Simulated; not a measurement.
**Molecular dynamics of Mg2B4H15, charge -1**

Input file:

```yaml
crystal:
  lattice:
    - [-2.181282, -3.778091, 0.0]
    - [6.543846, -3.778091, 0.0]
    - [0.0, 0.0, 5.473201]
  atoms:
    - { symbol: Mg, position: [0.43645888, 0.39975009, 0.00663007] }
    - { symbol: B, position: [-0.04693508, 0.66368814, 0.85030798] }
    - { symbol: B, position: [-0.07192965, 0.36578498, 0.23848638] }
    - { symbol: H, position: [0.14263771, 0.5503214, 0.83116986] }
    - { symbol: H, position: [0.7197079, 0.58903645, 0.83956031] }
    - { symbol: H, position: [-0.04154834, 0.7568932, 0.66809106] }
    - { symbol: H, position: [0.66524928, 0.40729079, 0.31346303] }
    - { symbol: H, position: [0.124546, 0.47524046, 0.30136122] }
    - { symbol: H, position: [-0.03714735, 0.21342131, 0.30413274] }
    - { symbol: H, position: [0.03746071, 0.7347887, 0.04165702] }
    - { symbol: H, position: [-0.070632, 0.38178571, 1.02289995] }
    - { symbol: Mg, position: [0.1153134, 0.0233588, -0.03077944] }
    - { symbol: B, position: [0.49730688, 0.16301282, 0.73736349] }
    - { symbol: B, position: [0.52548887, 0.93793512, 0.21201453] }
    - { symbol: H, position: [0.79134512, 0.12161805, 0.7386534] }
    - { symbol: H, position: [0.3620561, 0.02969288, 0.73002117] }
    - { symbol: H, position: [0.46813316, 0.25119784, 0.55841254] }
    - { symbol: H, position: [0.3399576, 1.05948493, 0.29243712] }
    - { symbol: H, position: [0.7111656, 1.02364609, 0.10412414] }
    - { symbol: H, position: [0.62844027, 0.8440701, 0.36732204] }
    - { symbol: H, position: [0.44055318, 0.8501893, 1.03665285] }
total_charge: -1
basis:
  ecutwfc: 420.0
kpoints:
  mp_grid: { grid: [3, 2, 2] }
hamiltonian:
  xc: pbe
  dispersion: d3bj
scf:
  occupations: { method: fermi_dirac, width: 0.05 }
  lower_state_search: "off"
  convergence: { dr2_threshold: 0.01 }
  max_iter: 76
md:
  timestep: 0.75
  n_steps: 200
  ensemble: nvt_langevin
  temperature: 1440.0
  initial_velocities: maxwell_boltzmann
  seed: 655221
  friction: 0.005
```

Launched with:

```bash
$ dft run input.yaml --threads 1 --pin off --max-ram 3072MiB --backend cpu --events-out ev --progress --plain --runs-dir out
```

It goes on from the last frame of an earlier run, with new velocities.

Output, in part (step lines):

```
md step     0: t =     0.00 fs  T =  1371.4 K  F+E_penalty+E_count = -4709.47596188 eV  E_kin = 3.722688 eV  (6 SCF iters)
[... lines left out ...]
```

The steps, from the saved trajectory:

```csv
time (fs),T (K),potential energy less start (eV)
0.0,1371,0.000
4.5,1143,0.644
9.0,1026,0.684
13.5,1024,0.636
18.0,865,1.449
22.5,1000,1.391
27.0,1026,1.417
31.5,1009,1.592
36.0,1230,1.235
40.5,1281,1.193
45.0,1338,1.015
49.5,1200,1.428
54.0,961,2.148
58.5,1180,1.532
63.0,1286,1.284
67.5,1307,1.295
72.0,1099,2.119
76.5,1520,1.260
81.0,1781,0.757
85.5,1172,2.373
90.0,1613,1.439
94.5,1831,0.945
99.0,1439,2.118
103.5,1315,2.254
108.0,1349,2.410
112.5,1142,2.586
117.0,1131,2.631
121.5,1058,2.512
126.0,1007,2.668
130.5,959,2.822
135.0,1144,2.454
139.5,1328,2.104
144.0,1293,2.339
148.5,1244,2.446
```

The run went to its last step. A run of 0.15 ps of so small a system gives no equilibrium averages. The SCF threshold is loose, so the forces are noisy. Limits of this set-up: coarse k mesh, charged cell in a uniform background, uncorrected.

Mean squared displacements from the first frame to the last, about the centre of mass: Mg 0.29 Å², B 0.74 Å², H 2.16 Å².

Last frame:

```xyz
21
Lattice="-2.1813 -3.7781 0.0000 6.5438 -3.7781 0.0000 0.0000 0.0000 5.4732" Properties=species:S:1:pos:R:3
Mg 1.554 -2.948 0.256
B 3.663 -2.161 4.940
B 2.278 -0.431 2.110
H 2.979 -1.852 3.849
H 2.060 -4.869 5.273
H 4.704 -2.641 4.864
H 0.352 -4.114 3.320
H 3.189 -1.239 1.829
H 1.231 -0.849 1.629
H 3.337 -2.747 0.468
H 2.386 0.746 7.275
Mg -0.097 0.247 0.307
B -0.251 -1.806 4.808
B 3.338 -5.905 2.247
H -0.494 -2.971 4.607
H -1.336 -1.271 4.875
H 0.161 -1.628 3.728
H 4.351 -5.426 1.308
H 3.785 -6.290 3.418
H 2.810 -4.810 2.366
H 2.474 -6.790 7.708
```

The run took 6.8 min on 1 thread of Arm Neoverse V1, on a shared host, peak memory 0.39 GiB.
